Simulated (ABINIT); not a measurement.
# BiTe (Fm-3m) in ABINIT: further runs, part 2 of 2

ABINIT 10.8.3 (patched build). Earlier steps stand in the parts before.

### 5 Relaxation of cell and atoms, PBE, target pressure 20 GPa, at which the enthalpy is minimised

run.abi reads:

```
# Pseudopotentials
pp_dirpath "./"
pseudos "Bi.GGA_PBE-JTH.xml, Te.GGA_PBE-JTH.xml"

# Structure
acell 3*1.0
rprim
     0.0000000000     6.1132640132     6.1132640132
     6.1132640132     0.0000000000     6.1132640132
     6.1132640132     6.1132640132     0.0000000000
ntypat 2
znucl 83 52
natom 2
typat 1 2
xred
     0.0000000000     0.0000000000     0.0000000000
     0.5000000000     0.5000000000     0.5000000000
chkprim 0
chksymtnons 0
tolsym 1.0e-6

# Plane-wave basis
ecut 22.0
pawecutdg 44.0
pawxcdev 0

# k points
kptopt 1
ngkpt 7 7 7
nshiftk 1
shiftk 0.0 0.0 0.0

# Exchange and correlation
ixc 11

# Bands and occupations
nband 15
occopt 3
tsmear 0.05 eV

# SCF cycle
nstep 100
tolvrs 1.0e-9

# Output
iomode 3
prtwf 0
prtden 0
prteig 0
prtebands 0
enunit 1

# Relaxation
ionmov 2
ntime 60
tolmxf 5.0e-5
optcell 2
dilatmx 1.08
ecutsm 0.5
strtarget 3*-6.797862e-04 3*0.0
```

Potentials or basis: JTH PAW PBE v2.0.

The run is started by

```console
$ abinit run.abi > log 2>&1
```

run.abo:

```text
.Version 10.8.3 of ABINIT
 Symmetries : space group Fm -3 m (#225); Bravais cF (face-center cubic)
================================================================================
 Values of the parameters that define the memory need of the present run
     intxc =       0    ionmov =       2      iscf =      17    lmnmax =      18
     lnmax =       6     mgfft =      40  mpssoang =       3    mqgrid =    3001
     natom =       2  nloc_mem =       2    nspden =       1   nspinor =       1
    nsppol =       1      nsym =      48    n1xccc =       1    ntypat =       2
    occopt =       3   xclevel =       2
       mpw =        2858          nfft =       64000          nkpt =          20
 PAW method is used; the additional fine FFT grid is defined by:
   mgfftf=        60    nfftf =    216000
================================================================================
================================================================================

--------------------------------------------------------------------------------
------------- Echo of variables that govern the present computation ------------
--------------------------------------------------------------------------------
 -outvars: echo values of preprocessed input variables --------
            acell      1.0000000000E+00  1.0000000000E+00  1.0000000000E+00 Bohr
              amu      2.08980370E+02  1.27600000E+02
          chkprim           0
      chksymtnons           0
          dilatmx      1.08000000E+00
             ecut      2.20000000E+01 Hartree
           ecutsm      5.00000000E-01 Hartree
           enunit           1
           ionmov           2
              ixc          11
         kptrlatt        7    0    0      0    7    0      0    0    7
          kptrlen      6.05182261E+01
            natom           2
            nband          15
            ngfft          40      40      40
          ngfftdg          60      60      60
             nkpt          20
            nstep         100
             nsym          48
            ntime          60
           ntypat           2
           occopt           3
          optcell           2
        pawecutdg      4.40000000E+01 Hartree
         pawxcdev           0
           prtden           0
        prtebands           0
           prteig           0
            prtwf           0
            rprim      0.0000000000E+00  6.1132640132E+00  6.1132640132E+00
                       6.1132640132E+00  0.0000000000E+00  6.1132640132E+00
                       6.1132640132E+00  6.1132640132E+00  0.0000000000E+00
          spgroup         225
        strtarget     -6.79786200E-04 -6.79786200E-04 -6.79786200E-04
                       0.00000000E+00  0.00000000E+00  0.00000000E+00
           tolsym      1.00000000E-06
           tolvrs      1.00000000E-09
           tsmear      1.83746611E-03 Hartree
            typat      1  2
           useylm           1
           xangst      0.0000000000E+00  0.0000000000E+00  0.0000000000E+00
                       3.2349999978E+00  3.2349999978E+00  3.2349999978E+00
            xcart      0.0000000000E+00  0.0000000000E+00  0.0000000000E+00
                       6.1132640132E+00  6.1132640132E+00  6.1132640132E+00
             xred      0.0000000000E+00  0.0000000000E+00  0.0000000000E+00
                       5.0000000000E-01  5.0000000000E-01  5.0000000000E-01
            znucl       83.00000   52.00000

================================================================================

 chkinp: Checking input parameters for consistency.

================================================================================
== DATASET  1 ==================================================================
[... 451 lines left out ...]
  0.00000000000000E+00 -6.44011693468824E-04  0.00000000000000E+00
  0.00000000000000E+00  0.00000000000000E+00 -6.44011693468831E-04
 Total energy (etotal) [Ha]= -8.04552161246702E+01

 Difference of energy with previous step (new-old):
           Absolute (Ha)=-1.41994E-02
           Relative     =-1.76504E-04

--- Iteration: ( 5/60) Internal Cycle: (1/1)
--------------------------------------------------------------------------------

---SELF-CONSISTENT-FIELD CONVERGENCE--------------------------------------------
[... 188 lines left out ...]
 Difference of energy with previous step (new-old):
           Absolute (Ha)= 1.08738E-04
           Relative     = 1.35157E-06

 At Broyd/MD step   6, gradients are converged :
  max grad (force/stress) = 3.0753E-06 < tolmxf= 5.0000E-05 ha/bohr (free atoms)

================================================================================

 ----iterations are completed or convergence reached----

 Mean square residual over all n,k,spin=   79.649E-08; max=  23.895E-05
 reduced coordinates (array xred) for    2 atoms
       0.000000000000      0.000000000000      0.000000000000
       0.500000000000      0.500000000000      0.500000000000
 rms dE/dt=  0.0000E+00; max dE/dt=  0.0000E+00; dE/dt below (all hartree)
    1       0.000000000000      0.000000000000      0.000000000000
    2       0.000000000000      0.000000000000      0.000000000000

 cartesian coordinates (angstrom) at end:
    1      0.00000000000000     0.00000000000000     0.00000000000000
    2      2.99736176294907     2.99736176294907     2.99736176294907

 cartesian forces (hartree/bohr) at end:
    1     -0.00000000000000    -0.00000000000000    -0.00000000000000
    2     -0.00000000000000    -0.00000000000000    -0.00000000000000
 frms,max,avg= 0.0000000E+00 0.0000000E+00   0.000E+00  0.000E+00  0.000E+00 h/b

 cartesian forces (eV/Angstrom) at end:
    1     -0.00000000000000    -0.00000000000000    -0.00000000000000
    2     -0.00000000000000    -0.00000000000000    -0.00000000000000
 frms,max,avg= 0.0000000E+00 0.0000000E+00   0.000E+00  0.000E+00  0.000E+00 e/A
 length scales=  8.010378323253  8.010378323253  8.010378323253 bohr
              =  4.238909656501  4.238909656501  4.238909656501 angstroms
 Fermi (or HOMO) energy (eV) =   1.67988   Average Vxc (eV)= -10.09879
 Eigenvalues (   eV  ) for nkpt=  20  k points:
 kpt#   1, nband= 15, wtk=  0.00292, kpt=  0.0000  0.0000  0.0000 (reduced coord)
 -21.79806  -21.79806  -21.77985  -21.77985  -21.77985  -13.84080   -5.57429   -1.65718
  -1.65718   -1.65718    4.29594    4.29594    4.29594    5.90059    5.90059
 prteigrs : prtvol=0 or 1, do not print more k-points.

--- !EnergyTerms
iteration_state     : {dtset: 1, itime: 6, icycle: 1, }
comment             : Components of total free energy in Hartree
kinetic             :  7.37262919042146E+00
hartree             :  2.05598441975762E+01
xc                  : -6.74251885823619E+00
Ewald energy        : -6.14739364401623E+01
psp_core            :  7.98103706031198E+00
local_psp           : -6.67586563776522E+01
PAW spherical_terms :  1.86089158022928E+01
internal            : -8.04526854254483E+01
'-kT*entropy'       : -5.05428764704557E-04
total_energy        : -8.04531908542130E+01
total_energy_eV     : -2.18924285105562E+03
...

--- !EnergyTermsDC
iteration_state     : {dtset: 1, itime: 6, icycle: 1, }
comment             : '"Double-counting" decomposition of free energy'
band_energy         : -1.00554974893626E+01
Ewald energy        : -6.14739364401623E+01
psp_core            :  7.98103706031198E+00
xc_dc               : -2.12538661008743E+01
PAW spherical_terms :  4.34958658761461E+00
internal            : -8.04526763824726E+01
'-kT*entropy'       : -5.05428764704557E-04
total_energy_dc     : -8.04531818112373E+01
total_energy_dc_eV  : -2.18924260498371E+03
...

--- !EnergyTermsWithPAWCore
iteration_state     : {dtset: 1, itime: 6, icycle: 1, }
comment             : 'Components of total free energy, including PAW core contributions'
Total energy        : -2.83254867944902E+04
Total energy DC     : -2.83254867854472E+04
Total energy (eV)   : -7.70775761770306E+05
Total energy DC (eV): -7.70775761524234E+05
...

 Cartesian components of stress tensor (hartree/bohr^3)
  sigma(1 1)= -6.79816953E-04  sigma(3 2)=  0.00000000E+00
  sigma(2 2)= -6.79816953E-04  sigma(3 1)=  0.00000000E+00
  sigma(3 3)= -6.79816953E-04  sigma(2 1)=  0.00000000E+00

-Cartesian components of stress tensor (GPa)         [Pressure=  2.0001E+01 GPa]
- sigma(1 1)= -2.00009053E+01  sigma(3 2)=  0.00000000E+00
- sigma(2 2)= -2.00009053E+01  sigma(3 1)=  0.00000000E+00
- sigma(3 3)= -2.00009053E+01  sigma(2 1)=  0.00000000E+00

== END DATASET(S) ==============================================================
================================================================================

 -outvars: echo values of variables after computation  --------
            acell      8.0103783233E+00  8.0103783233E+00  8.0103783233E+00 Bohr
           etotal     -8.0453181811E+01
            fcart     -0.0000000000E+00 -0.0000000000E+00 -0.0000000000E+00
                      -0.0000000000E+00 -0.0000000000E+00 -0.0000000000E+00
            rprim      0.0000000000E+00  7.0710678119E-01  7.0710678119E-01
                       7.0710678119E-01  0.0000000000E+00  7.0710678119E-01
                       7.0710678119E-01  7.0710678119E-01  0.0000000000E+00
           strten     -6.7981695296E-04 -6.7981695296E-04 -6.7981695296E-04
                       0.0000000000E+00  0.0000000000E+00  0.0000000000E+00
           xangst      0.0000000000E+00  0.0000000000E+00  0.0000000000E+00
                       2.9973617629E+00  2.9973617629E+00  2.9973617629E+00
             xred      0.0000000000E+00  0.0000000000E+00  0.0000000000E+00
                       5.0000000000E-01  5.0000000000E-01  5.0000000000E-01
 Calculation completed.
```

Results:

```yaml
Free_energy: -2189.2426 eV
Relaxed_volume: 26.93 Å³/atom
Relaxed_cell: a = 4.239 Å, b = 4.239 Å, c = 4.239 Å, α = 60.00°, β = 60.00°, γ = 60.00°
Space_group_after_relaxing_to_0.05_Å: Fm-3m (No. 225)
Energy_change_on_relaxing_the_enthalpy_is_what_falls: +372.9 meV/atom
Ionic_steps: 6
Pressure_after_relaxing: 20.0 GPa
Band_gap_on_the_k_mesh: none (metal or under the smearing width)
Valence_electrons_inside_the_program's_atomic_spheres: Bi 12.25; Te 3.18
```

The path:
| step | energy change (eV) | largest force (eV/Å) | pressure (GPa) | volume (Å³) |
| --- | --- | --- | --- | --- |
| 1 | 0.0000 | 0.0000 | 0.84 | 67.71 |
| 2 | 0.0596 | 0.0000 | 4.24 | 63.82 |
| 3 | 1.0769 | 0.0000 | 26.10 | 51.55 |
| 4 | 0.6905 | 0.0000 | 18.95 | 54.31 |
| 5 | 0.7429 | 0.0000 | 19.94 | 53.88 |
| 6 | 0.7459 | 0.0000 | 20.00 | 53.86 |

Final structure:
```
Bi Te
1.0
     0.00000    2.99736    2.99736
     2.99736    0.00000    2.99736
     2.99736    2.99736    0.00000
Bi Te
1 1
Direct
  0.00000 0.00000 0.00000
  0.50000 0.50000 0.50000
```

Caveat: the volume moved by over 15 %; spin-orbit coupling is left out, which moves the levels of the heavy elements.

### 6 Relaxation of cell and atoms, PBE, target pressure 30 GPa, at which the enthalpy is minimised

run.abi, as its differences from that of step 5:

```diff
@@ -59,2 +59,2 @@
 ecutsm 0.5
-strtarget 3*-6.797862e-04 3*0.0
+strtarget 3*-1.019679e-03 3*0.0
```

Potentials or basis: JTH PAW PBE v2.0.

The run is started by

```console
$ abinit run.abi > log 2>&1
```

run.abo:

```text
.Version 10.8.3 of ABINIT
 Symmetries : space group Fm -3 m (#225); Bravais cF (face-center cubic)
================================================================================
 Values of the parameters that define the memory need of the present run
     intxc =       0    ionmov =       2      iscf =      17    lmnmax =      18
     lnmax =       6     mgfft =      40  mpssoang =       3    mqgrid =    3001
     natom =       2  nloc_mem =       2    nspden =       1   nspinor =       1
    nsppol =       1      nsym =      48    n1xccc =       1    ntypat =       2
    occopt =       3   xclevel =       2
       mpw =        2858          nfft =       64000          nkpt =          20
 PAW method is used; the additional fine FFT grid is defined by:
   mgfftf=        60    nfftf =    216000
================================================================================
================================================================================

--------------------------------------------------------------------------------
[... 799 lines left out ...]
- sigma(1 1)= -3.00031389E+01  sigma(3 2)=  0.00000000E+00
- sigma(2 2)= -3.00031389E+01  sigma(3 1)=  0.00000000E+00
- sigma(3 3)= -3.00031389E+01  sigma(2 1)=  0.00000000E+00

== END DATASET(S) ==============================================================
================================================================================

 -outvars: echo values of variables after computation  --------
            acell      7.8297936198E+00  7.8297936198E+00  7.8297936198E+00 Bohr
           etotal     -8.0432990776E+01
            fcart     -0.0000000000E+00 -0.0000000000E+00 -0.0000000000E+00
                      -0.0000000000E+00 -0.0000000000E+00 -0.0000000000E+00
            rprim      0.0000000000E+00  7.0710678119E-01  7.0710678119E-01
                       7.0710678119E-01  0.0000000000E+00  7.0710678119E-01
                       7.0710678119E-01  7.0710678119E-01  0.0000000000E+00
           strten     -1.0197859647E-03 -1.0197859647E-03 -1.0197859647E-03
                       0.0000000000E+00  0.0000000000E+00  0.0000000000E+00
           xangst      0.0000000000E+00  0.0000000000E+00  0.0000000000E+00
                       2.9297897129E+00  2.9297897129E+00  2.9297897129E+00
             xred      0.0000000000E+00  0.0000000000E+00  0.0000000000E+00
                       5.0000000000E-01  5.0000000000E-01  5.0000000000E-01
 Calculation completed.
```

Results:

```
Free energy                                            : -2188.6932 eV
Relaxed volume                                         : 25.15 Å³/atom
Relaxed cell                                           : a = 4.143 Å, b = 4.143 Å, c = 4.143 Å, α = 60.00°, β = 60.00°, γ = 60.00°
Space group after relaxing (to 0.05 Å)                 : Fm-3m (No. 225)
Energy change on relaxing (the enthalpy is what falls) : +647.7 meV/atom
Ionic steps                                            : 6
Pressure after relaxing                                : 30.0 GPa
Band gap on the k mesh                                 : none (metal or under the smearing width)
Valence electrons inside the program's atomic spheres  : Bi 12.30; Te 3.23
```

The path:
```csv
step,energy change (eV),largest force (eV/Å),pressure (GPa),volume (Å³)
1,0.0000,0.0000,0.84,67.71
2,0.1248,0.0000,6.42,61.85
3,2.0035,0.0000,42.27,47.13
4,1.1615,0.0000,27.62,51.04
5,1.2857,0.0000,29.83,50.35
6,1.2953,0.0000,30.00,50.30
```

Final structure:
```
Bi Te
1.0
     0.00000    2.92979    2.92979
     2.92979    0.00000    2.92979
     2.92979    2.92979    0.00000
Bi Te
1 1
Cartesian
  0.0000 0.0000 0.0000
  2.9298 2.9298 2.9298
```

Caveat: the volume moved by over 15 %; spin-orbit coupling is left out, which moves the levels of the heavy elements.

### 7 Summary

```csv
cell,gap on the mesh (eV),pressure (GPa)
relaxed,none,0.0
relaxed to 5 GPa,none,5.0
relaxed to 10 GPa,none,10.0
relaxed to 20 GPa,none,20.0
relaxed to 30 GPa,none,30.0
```

Alike in all rows: task relaxation of cell and atoms; level PBE; potentials or basis JTH PAW PBE v2.0; no spin polarisation; k mesh 7 × 7 × 7; cutoff (eV) 599; smearing fermi-dirac 0.05 eV.

Caveats: spin-orbit coupling is left out, which moves the levels of the heavy elements; the volume moved by over 15 % (some runs).

Total energies depend on the potentials used, so only differences within one code and one set of settings carry meaning.
